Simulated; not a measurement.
# MnCuO2: the cost of one run

Program: an electronic-structure code. Level of theory: DFT PBEsol+U (U = 5 eV, J = 0.5 eV on Cu d, Mn d), plane waves, PAW. These are calculated values, not measurements.

A COD entry behind a cell of this session may itself be a prediction, so a difference from it is no test against experiment.

## (1) The system as given

Symmetry: C2/m, No. 12, monoclinic system. Conventional cell: a = 5.530 Å, b = 2.884 Å, c = 5.898 Å, α = 90.00°, β = 104.60°, γ = 90.00°. Mn (site symmetry 2/m) is surrounded by 6 O at 1.79 to 2.24 Å. Cu (site symmetry 2/m) has 2 O at 2.04 Å as nearest neighbours. Around O (site symmetry m) lie 3 Mn at 1.79 to 2.24 Å and 1 Cu at 2.04 Å.

Coordinates:

```cif
data_structure
_symmetry_space_group_name_H-M 'C2/m'
_symmetry_Int_Tables_number 12
_cell_length_a 5.5300
_cell_length_b 2.8840
_cell_length_c 5.8980
_cell_angle_alpha 90.000
_cell_angle_beta 104.600
_cell_angle_gamma 90.000
_cell_volume 91.03
loop_
_atom_site_label
_atom_site_type_symbol
_atom_site_symmetry_multiplicity
_atom_site_Wyckoff_symbol
_atom_site_fract_x
_atom_site_fract_y
_atom_site_fract_z
_atom_site_occupancy
Mn1 Mn 2 a 0.00000 0.00000 0.00000 1
Cu1 Cu 2 d 0.00000 0.50000 0.50000 1
O1 O 4 i 0.41600 0.00000 0.14300 1
```


An earlier series on this cell reached its lowest free state from «from atoms, symmetry kept, no search», perhaps among other starts.

## (2) Random orbitals: single harmonics, second filling

input.yaml

```yaml
crystal:
  lattice:
    - [5.5300005, 0.0, 0.0]
    - [5.5300005, 2.88400026, 0.0]
    - [-1.48671013, 0.0, 5.70755052]
  atoms:
    - { symbol: Mn, position: [0.0, 0.0, 0.0], spin: 1.0 }
    - { symbol: Cu, position: [0.5, 0.0, 0.5], spin: 1.0 }
    - { symbol: O, position: [0.416, 0.0, 0.143] }
    - { symbol: O, position: [0.584, 0.0, 0.857] }
    - { symbol: Mn, position: [0.0, 0.5, 0.0], spin: -3.0 }
    - { symbol: Cu, position: [0.5, 0.5, 0.5], spin: -1.0 }
    - { symbol: O, position: [0.416, 0.5, 0.143] }
    - { symbol: O, position: [0.584, 0.5, 0.857] }
basis:
  ecutwfc: 420
  ecutrho_ratio: 4
kpoints:
  mp_grid: { grid: [7, 7, 4] }
hamiltonian:
  xc: pbesol
  hubbard:
    sites:
      - { site: 0, l: d, u: 5.0, j: 0.5, starting_ns: [{ spin: up, occupation_matrix: s0up }, { spin: down, occupation_matrix: s0down }] }
      - { site: 1, l: d, u: 5.0, j: 0.5, starting_ns: [{ spin: up, occupation_matrix: s1up }, { spin: down, occupation_matrix: s1down }] }
      - { site: 4, l: d, u: 5.0, j: 0.5, starting_ns: [{ spin: up, occupation_matrix: s4up }, { spin: down, occupation_matrix: s4down }] }
      - { site: 5, l: d, u: 5.0, j: 0.5, starting_ns: [{ spin: up, occupation_matrix: s5up }, { spin: down, occupation_matrix: s5down }] }
    occupation_matrices:
      s0up:
        matrix:
          - [0.97, 0.0, 0.0, 0.0, 0.0]
          - [0.0, 0.97, 0.0, 0.0, 0.0]
          - [0.0, 0.0, 0.02, 0.0, 0.0]
          - [0.0, 0.0, 0.0, 0.02, 0.0]
          - [0.0, 0.0, 0.0, 0.0, 0.97]
      s0down:
        matrix:
          - [0.02, 0.0, 0.0, 0.0, 0.0]
          - [0.0, 0.97, 0.0, 0.0, 0.0]
          - [0.0, 0.0, 0.02, 0.0, 0.0]
          - [0.0, 0.0, 0.0, 0.02, 0.0]
          - [0.0, 0.0, 0.0, 0.0, 0.97]
      s1up:
        matrix:
          - [0.97, 0.0, 0.0, 0.0, 0.0]
          - [0.0, 0.97, 0.0, 0.0, 0.0]
          - [0.0, 0.0, 0.97, 0.0, 0.0]
          - [0.0, 0.0, 0.0, 0.97, 0.0]
          - [0.0, 0.0, 0.0, 0.0, 0.97]
      s1down:
        matrix:
          - [0.97, 0.0, 0.0, 0.0, 0.0]
          - [0.0, 0.97, 0.0, 0.0, 0.0]
          - [0.0, 0.0, 0.97, 0.0, 0.0]
          - [0.0, 0.0, 0.0, 0.02, 0.0]
          - [0.0, 0.0, 0.0, 0.0, 0.97]
      s4up:
        matrix:
          - [0.02, 0.0, 0.0, 0.0, 0.0]
          - [0.0, 0.02, 0.0, 0.0, 0.0]
          - [0.0, 0.0, 0.02, 0.0, 0.0]
          - [0.0, 0.0, 0.0, 0.97, 0.0]
          - [0.0, 0.0, 0.0, 0.0, 0.02]
      s4down:
        matrix:
          - [0.02, 0.0, 0.0, 0.0, 0.0]
          - [0.0, 0.97, 0.0, 0.0, 0.0]
          - [0.0, 0.0, 0.97, 0.0, 0.0]
          - [0.0, 0.0, 0.0, 0.97, 0.0]
          - [0.0, 0.0, 0.0, 0.0, 0.97]
      s5up:
        matrix:
          - [0.97, 0.0, 0.0, 0.0, 0.0]
          - [0.0, 0.02, 0.0, 0.0, 0.0]
          - [0.0, 0.0, 0.97, 0.0, 0.0]
          - [0.0, 0.0, 0.0, 0.97, 0.0]
          - [0.0, 0.0, 0.0, 0.0, 0.97]
      s5down:
        matrix:
          - [0.97, 0.0, 0.0, 0.0, 0.0]
          - [0.0, 0.97, 0.0, 0.0, 0.0]
          - [0.0, 0.0, 0.97, 0.0, 0.0]
          - [0.0, 0.0, 0.0, 0.97, 0.0]
          - [0.0, 0.0, 0.0, 0.0, 0.97]
    ns_hold: { iters: 12 }
scf:
  occupations: { method: gaussian, width: 0.05 }
  lower_state_search: "off"
  max_iter: 150
output:
  forces: true
  stress: true
  eigenvalues: true
  populations: true
  hubbard:
    sites:
      - { site: 0, l: d }
      - { site: 1, l: d }
      - { site: 4, l: d }
      - { site: 5, l: d }
magnetization:
  spin_polarized: true
```

The typed matrices put 0.97 on the chosen orbitals and 0.02 on the others, and are held for 12 cycles.

Launch:

```console
$ dft run input.yaml --threads 4 --pin off --max-ram 6144MiB --backend cpu --events-out ev --progress --plain --runs-dir out
```

**Question.** How long does this run take on 4 threads of Arm Neoverse V1, shared host, and how much memory does it need?

About 40 s, with a peak of 0.92 GiB.
